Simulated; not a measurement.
# Hg: energies, forces and stress near the listed structure, part 2 of 2

How do energy, forces, pressure and gap of Hg change under random distortions, further strains and shifts, swapped elements? Each case is one self-consistent run.

DFT PBE, scalar-relativistic, plane waves, PAW. Earlier steps stand in the parts before.

## Step 5: A random distortion, cell strained

The change: strain xx, yy, zz, yz, xz, xy = +3.6, +2.0, +5.3, +0.8, -1.2, +3.0 %.

Input file input.yaml:

```yaml
crystal:
  lattice:
    - [-2.1030480829, 2.0629141561, 1.9371587388]
    - [2.0613438327, -2.0351233378, 1.8573512996]
    - [2.2272297829, 2.1593050378, -1.9052440419]
  atoms:
    - { symbol: Hg, position: [0.0, 0.0, 0.0] }
basis:
  ecutwfc: 420
kpoints:
  mp_grid: { grid: [14, 14, 12] }
hamiltonian:
  xc: pbe
scf:
  occupations: { method: gaussian, width: 0.1 }
output:
  forces: true
  stress: true
  eigenvalues: true
  populations: true
```

Command:

```
$ dft run input.yaml --threads 1 --pin off --max-ram 1331MiB --backend cpu --events-out ev --progress --plain --runs-dir out
```

What it wrote:

```text
Warning: RAYON_NUM_THREADS=1 ignored (pool sized by the plan → 1); use --threads N
Engine: dft, x86_64-unknown-linux-gnu
Pseudopotentials: kind: paw
Pseudopotential: Hg, paw, valence charge 20, recommended cutoff 420 eV (normal), Hg.paw
Functional definition: PBE
  parameter kappa = 0.804
  parameter beta = 0.06672455060314922
  exchange = pbe_x(kappa = kappa, mu = beta*pi^2/3)
  correlation = pbe_c(beta = beta)
Crystal: 1 atoms, lattice volume = 34.319 Å³
Basis set: ecut = 420 eV, 677 PW (Γ), exchange–correlation on 48×48×50 points (8 copies of the dense FFT grid, shifted against one another)
Bands: 14, of which v1, the nominal top of the filled ones, is band 10 counted from 1 (9 counted from 0)
Symmetry: 2 space group operations
Space group: P-1 (ITA 2), of the structure as read, at distance tolerance 3.2e-5 Å
k-points: 1180 of 2352
Non-local potential: Hg, projectors of the file, l = 0: 3, l = 1: 2, l = 2: 2, l = 3: 1
PAW form: soft (Blöchl's): semilocal exchange-correlation on the pseudo side does not see the compensation charge
PAW one-centre angular grid: Hg, 590 points (default); XC on 64 Gauss nodes
Initial density: superposition of atomic densities (neutral atoms: chi_scale 0, normalization atom), corrected by the library's trained network
Initial wavefunctions: pseudopotential atomic-orbital guess
Functional: x = pbe(κ = 0.804, μ = 0.2195149727645171), c = pbe(β = 0.06672455060314922)
SCF iter   1: F=—  HF=-13813.439250 eV  |F-HF|=—  |Δ(HF+E_count)|=         —  Δρ=1.29e-3  dr2=7.94e-4  ethr=1.77e-3  ⟨swp⟩=5.7  Hψ=86015  notcnv=0
preconditioner: auto → Kerker (q_TF=auto, 2.493 Å⁻¹)  [metal: Δε(μ)=0.027 eV  Ē_g=12.801 eV  σ=0.100 eV  W_gap=0.15  n_scr=12 (ndim 8)  ℏωp=22.0 eV  f_vac=0.016  D(μ)=0.11/eV (n_scr^D=0)]
SCF iter   2: F=—  HF=-13813.439618 eV  |F-HF|=—  |Δ(HF+E_count)|=   3.68e-4  Δρ=8.15e-4  dr2=3.38e-4  ethr=3.97e-6  ⟨swp⟩=2.2  Hψ=32942  notcnv=0
SCF iter   3: F=—  HF=-13813.439633 eV  |F-HF|=—  |Δ(HF+E_count)|=   1.44e-5  Δρ=2.34e-4  dr2=1.76e-5  ethr=1.69e-6  ⟨swp⟩=2.0  Hψ=23485  notcnv=0
SCF iter   4: F=—  HF=-13813.439650 eV  |F-HF|=—  |Δ(HF+E_count)|=   1.72e-5  Δρ=5.05e-5  dr2=1.30e-6  ethr=8.81e-8  ⟨swp⟩=2.3  Hψ=23880  notcnv=0
iter 5 did not close the SCF: its close was put off for the readings that it lacked (scf_convergence_deferred on its scf_iter line)
SCF iter   5: F=-13813.439652 eV  HF=-13813.439652 eV  |F-HF|=9.01e-8  |Δ(HF+E_count)|=   1.64e-6  Δρ=1.30e-5  dr2=6.04e-8  ethr=6.48e-9  ⟨swp⟩=2.0  Hψ=23621  notcnv=0
SCF iter   6: F=-13813.439652 eV  HF=-13813.439652 eV  |F-HF|=3.73e-9  |Δ(HF+E_count)|=   1.03e-7  Δρ=3.11e-6  dr2=4.59e-9  ethr=3.02e-10  ⟨swp⟩=2.3  Hψ=57472  notcnv=0
SCF 1 converged in 6 iterations: F = -13813.439652 eV  dr2 = 4.59e-9
SCF converged after 6 iterations
Free energy (F): -13813.439652 eV
Harris-Foulkes:  -13813.439652 eV  (|F-HF|=3.73e-9)
Internal energy: -13813.439076 eV  (E = F + TS)
E sigma→0 (E₀):  -13813.439364 eV
Entropy (-TS):   -0.000575 eV (-0.575 meV/atom)
Fermi energy:    8.759026 eV
--- Per-component energies (eV) ---
  E_band       = -495.284754
  E_kinetic    = 604.796004
  E_local      = -3069.138819  (includes V_loc(G=0)·N_el)
  E_nonlocal   = 72.947510
  E_hartree    = 1301.426604
  E_xc         = -220.030368
  E_vxc        = -261.555467  (∫ρ·V_xc dr)
  E_paw        = -9946.030288  (= ΣΔE_a)
  E_vpaw       = -445.186315  (= ΣTr[D̂ρ^β])
  E_aug_tail   = 0.000927  (compensation charges beyond the density's cutoff)
  E_ewald      = -2557.410647
  E_smearing   = -0.000575  (= −TS)
  E_closure    = -0.000000  (closes the sum)
  Σ components = -13813.439652   (vs F -13813.439652, Δ=0.00e0)
--- Forces (eV/Å), atoms counted from 1 ---
  atom   1  Hg     0.00000000     0.00000000     0.00000000
  max |Σ_I F_I| component: 0.00e0 eV/Å
--- Stress (GPa, compression-positive) ---
       -0.623358      -0.171602       0.088685
       -0.171602      -0.613463      -0.067949
        0.088685      -0.067949      -0.504739
  P = ⅓ Tr σ = -0.5805 GPa (-5.805 kbar)
--- Band table (eV; the first three rows and the last of 1180) ---
  k-point 0: bands = ["-105.3982", "-53.8449", "-53.8447", "-53.8440", "2.1516", "2.4105", "2.4929", "2.6358", "2.8076", "2.9757", "18.8919", "20.6578", "21.2147", "22.3385"]
  k-point 1: bands = ["-105.3982", "-53.8452", "-53.8447", "-53.8440", "2.2112", "2.4653", "2.4965", "2.6670", "2.8014", "2.9720", "17.5191", "20.5091", "20.9615", "22.1513"]
  k-point 2: bands = ["-105.3982", "-53.8460", "-53.8449", "-53.8441", "2.2550", "2.4572", "2.7528", "2.7560", "2.8466", "2.9621", "15.2599", "19.8128", "20.5187", "22.0435"]
  k-point 1179: bands = ["-105.3979", "-53.8523", "-53.8486", "-53.8485", "2.1852", "2.2320", "3.0550", "3.1468", "3.2130", "9.3621", "11.5001", "11.9595", "13.7634", "16.5069"]
--- Löwdin populations: 1 site ---
  site symbol       q [e]
     0     Hg     19.9084
  spilling = 0.004581 (of n_electrons = 20.000000)
```

It took 65 s on 1 thread of an x86-64 CPU, shared host; peak memory 0.71 GiB.

By site:

```csv
atom,Löwdin electrons
Hg1,19.91
```

## Step 6: A distortion that keeps the symmetry

The change: strain xx, yy, zz, yz, xz, xy = -1.2, -1.2, -2.7, +0.0, +0.0, +0.0 %.

Input file input.yaml:

```yaml
crystal:
  lattice:
    - [-2.0445068118, 2.0445068118, 1.7532906501]
    - [2.0445068118, -2.0445068118, 1.7532906501]
    - [2.0445068118, 2.0445068118, -1.7532906501]
  atoms:
    - { symbol: Hg, position: [0.0, 0.0, 0.0] }
basis:
  ecutwfc: 420
kpoints:
  mp_grid: { grid: [16, 16, 16] }
hamiltonian:
  xc: pbe
scf:
  occupations: { method: gaussian, width: 0.1 }
output:
  forces: true
  stress: true
  eigenvalues: true
  populations: true
```

Command:

```
$ dft run input.yaml --threads 1 --pin off --max-ram 1331MiB --backend cpu --events-out ev --progress --plain --runs-dir out
```

What it wrote:

```text
Warning: RAYON_NUM_THREADS=1 ignored (pool sized by the plan → 1); use --threads N
[... 8 set-up lines as earlier in the session ...]
Crystal: 1 atoms, lattice volume = 29.315 Å³
Basis set: ecut = 420 eV, 569 PW (Γ), exchange–correlation on 48×48×48 points (8 copies of the dense FFT grid, shifted against one another)
Bands: 14, of which v1, the nominal top of the filled ones, is band 10 counted from 1 (9 counted from 0)
[... 1 set-up line as earlier in the session ...]
Space group: I4/mmm (ITA 139), of the structure as read, at distance tolerance 3.1e-5 Å
k-points: 349 of 4096
[... 6 set-up lines as earlier in the session ...]
SCF iter   1: F=—  HF=-13813.450985 eV  |F-HF|=—  |Δ(HF+E_count)|=         —  Δρ=1.05e-3  dr2=3.26e-4  ethr=1.77e-3  ⟨swp⟩=5.4  Hψ=25145  notcnv=0
preconditioner: auto → Kerker (q_TF=auto, 2.560 Å⁻¹)  [metal: Δε(μ)=0.063 eV  Ē_g=13.642 eV  σ=0.100 eV  W_gap=0.33  n_scr=12 (ndim 8)  ℏωp=23.8 eV  f_vac=0.000  D(μ)=0.16/eV (n_scr^D=0)]
SCF iter   2: F=—  HF=-13813.451342 eV  |F-HF|=—  |Δ(HF+E_count)|=   3.57e-4  Δρ=6.88e-4  dr2=1.60e-4  ethr=1.63e-6  ⟨swp⟩=2.1  Hψ=9938  notcnv=0
SCF iter   3: F=—  HF=-13813.451361 eV  |F-HF|=—  |Δ(HF+E_count)|=   1.82e-5  Δρ=1.91e-4  dr2=7.03e-6  ethr=8.00e-7  ⟨swp⟩=2.0  Hψ=6963  notcnv=0
SCF iter   4: F=—  HF=-13813.451365 eV  |F-HF|=—  |Δ(HF+E_count)|=   4.68e-6  Δρ=7.92e-5  dr2=2.34e-6  ethr=3.52e-8  ⟨swp⟩=2.0  Hψ=8018  notcnv=0
iter 5 did not close the SCF: its close was put off for the readings that it lacked (scf_convergence_deferred on its scf_iter line)
SCF iter   5: F=-13813.451366 eV  HF=-13813.451365 eV  |F-HF|=1.02e-7  |Δ(HF+E_count)|=   1.20e-7  Δρ=1.70e-5  dr2=8.95e-8  ethr=1.17e-8  ⟨swp⟩=2.0  Hψ=6970  notcnv=0
SCF iter   6: F=-13813.451366 eV  HF=-13813.451366 eV  |F-HF|=5.25e-9  |Δ(HF+E_count)|=   1.20e-7  Δρ=4.32e-6  dr2=5.82e-9  ethr=4.47e-10  ⟨swp⟩=2.1  Hψ=16836  notcnv=0
SCF 1 converged in 6 iterations: F = -13813.451366 eV  dr2 = 5.82e-9
SCF converged after 6 iterations
Free energy (F): -13813.451366 eV
Harris-Foulkes:  -13813.451366 eV  (|F-HF|=5.25e-9)
Internal energy: -13813.450578 eV  (E = F + TS)
E sigma→0 (E₀):  -13813.450972 eV
Entropy (-TS):   -0.000787 eV (-0.787 meV/atom)
Fermi energy:    10.958608 eV
--- Per-component energies (eV) ---
  E_band       = -454.123974
  E_kinetic    = 604.639389
  E_local      = -2833.445817  (includes V_loc(G=0)·N_el)
  E_nonlocal   = 72.747295
  E_hartree    = 1204.120445
  E_xc         = -220.295469
  E_vxc        = -261.983857  (∫ρ·V_xc dr)
  E_paw        = -9945.629619  (= ΣΔE_a)
  E_vpaw       = -444.324764  (= ΣTr[D̂ρ^β])
  E_aug_tail   = 0.000924  (compensation charges beyond the density's cutoff)
  E_ewald      = -2695.587728
  E_smearing   = -0.000787  (= −TS)
  E_closure    = 0.000000  (closes the sum)
  Σ components = -13813.451366   (vs F -13813.451366, Δ=0.00e0)
--- Forces (eV/Å), atoms counted from 1 ---
  atom   1  Hg     0.00000000     0.00000000     0.00000000
  max |Σ_I F_I| component: 1.73e-31 eV/Å
--- Stress (GPa, compression-positive) ---
       -0.189433       0.000000      -0.000000
        0.000000      -0.189433      -0.000000
        0.000000       0.000000       0.435343
  P = ⅓ Tr σ = 0.0188 GPa (0.188 kbar)
--- Band table (eV; the first three rows and the last of 349) ---
  k-point 0: bands = ["-103.3353", "-51.7763", "-51.7763", "-51.7756", "3.5230", "4.3035", "4.6197", "4.6197", "4.8112", "5.1611", "22.8091", "22.8091", "25.7688", "25.7688"]
  k-point 1: bands = ["-103.3352", "-51.7768", "-51.7762", "-51.7758", "3.5995", "4.3162", "4.6126", "4.6475", "4.8021", "5.1540", "21.8618", "22.9013", "25.4761", "25.5703"]
  k-point 2: bands = ["-103.3352", "-51.7782", "-51.7762", "-51.7761", "3.8031", "4.3752", "4.5925", "4.7278", "4.7816", "5.1341", "20.0310", "23.1616", "24.7842", "24.8566"]
  k-point 348: bands = ["-103.3347", "-51.7881", "-51.7881", "-51.7836", "3.9860", "4.0736", "5.3431", "5.3431", "5.4344", "12.2815", "13.7674", "13.7674", "16.9633", "19.1298"]
--- Löwdin populations: 1 site ---
  site symbol       q [e]
     0     Hg     19.8456
  spilling = 0.007721 (of n_electrons = 20.000000)
```

It took 16 s on 1 thread of an x86-64 CPU, shared host; peak memory 0.41 GiB.

By site:

```csv
atom,Löwdin electrons
Hg1,19.85
```

The Löwdin counts miss 0.15 of the 20 electrons, which the atomic orbitals do not span, so they are no charges.

## Step 7: All points side by side

The summary covers parts 1 to 2.

| step | case | energy (meV/atom) | pressure (GPa) | largest force (eV/Å) | gap on the mesh (eV) |
| --- | --- | --- | --- | --- | --- |
| 3 | one element swapped, cell strained: Hg → Mg | n/a | -5.9 | 0.00 | 0.00 |
| 5 | a random distortion, cell strained | +0.0 | -0.6 | 0.00 | 0.00 |
| 6 | a distortion that keeps the symmetry | -11.6* | 0.0 | 0.00 | 0.00 |

Energies are counted from step 5, with the smearing taken to zero; a star marks another k mesh, which can shift energies by itself, so starred rows don't rank against the others. Other atoms or functionals have another zero of energy (n/a). A gap of 0.00 means none on the mesh at this level.

**Reading.** With one atom in the cell, moving it shifts the whole crystal, so no force arises from that. The distorted cells of the listed formula and level show no gap on the mesh. Spin-orbit coupling is left out for Hg.
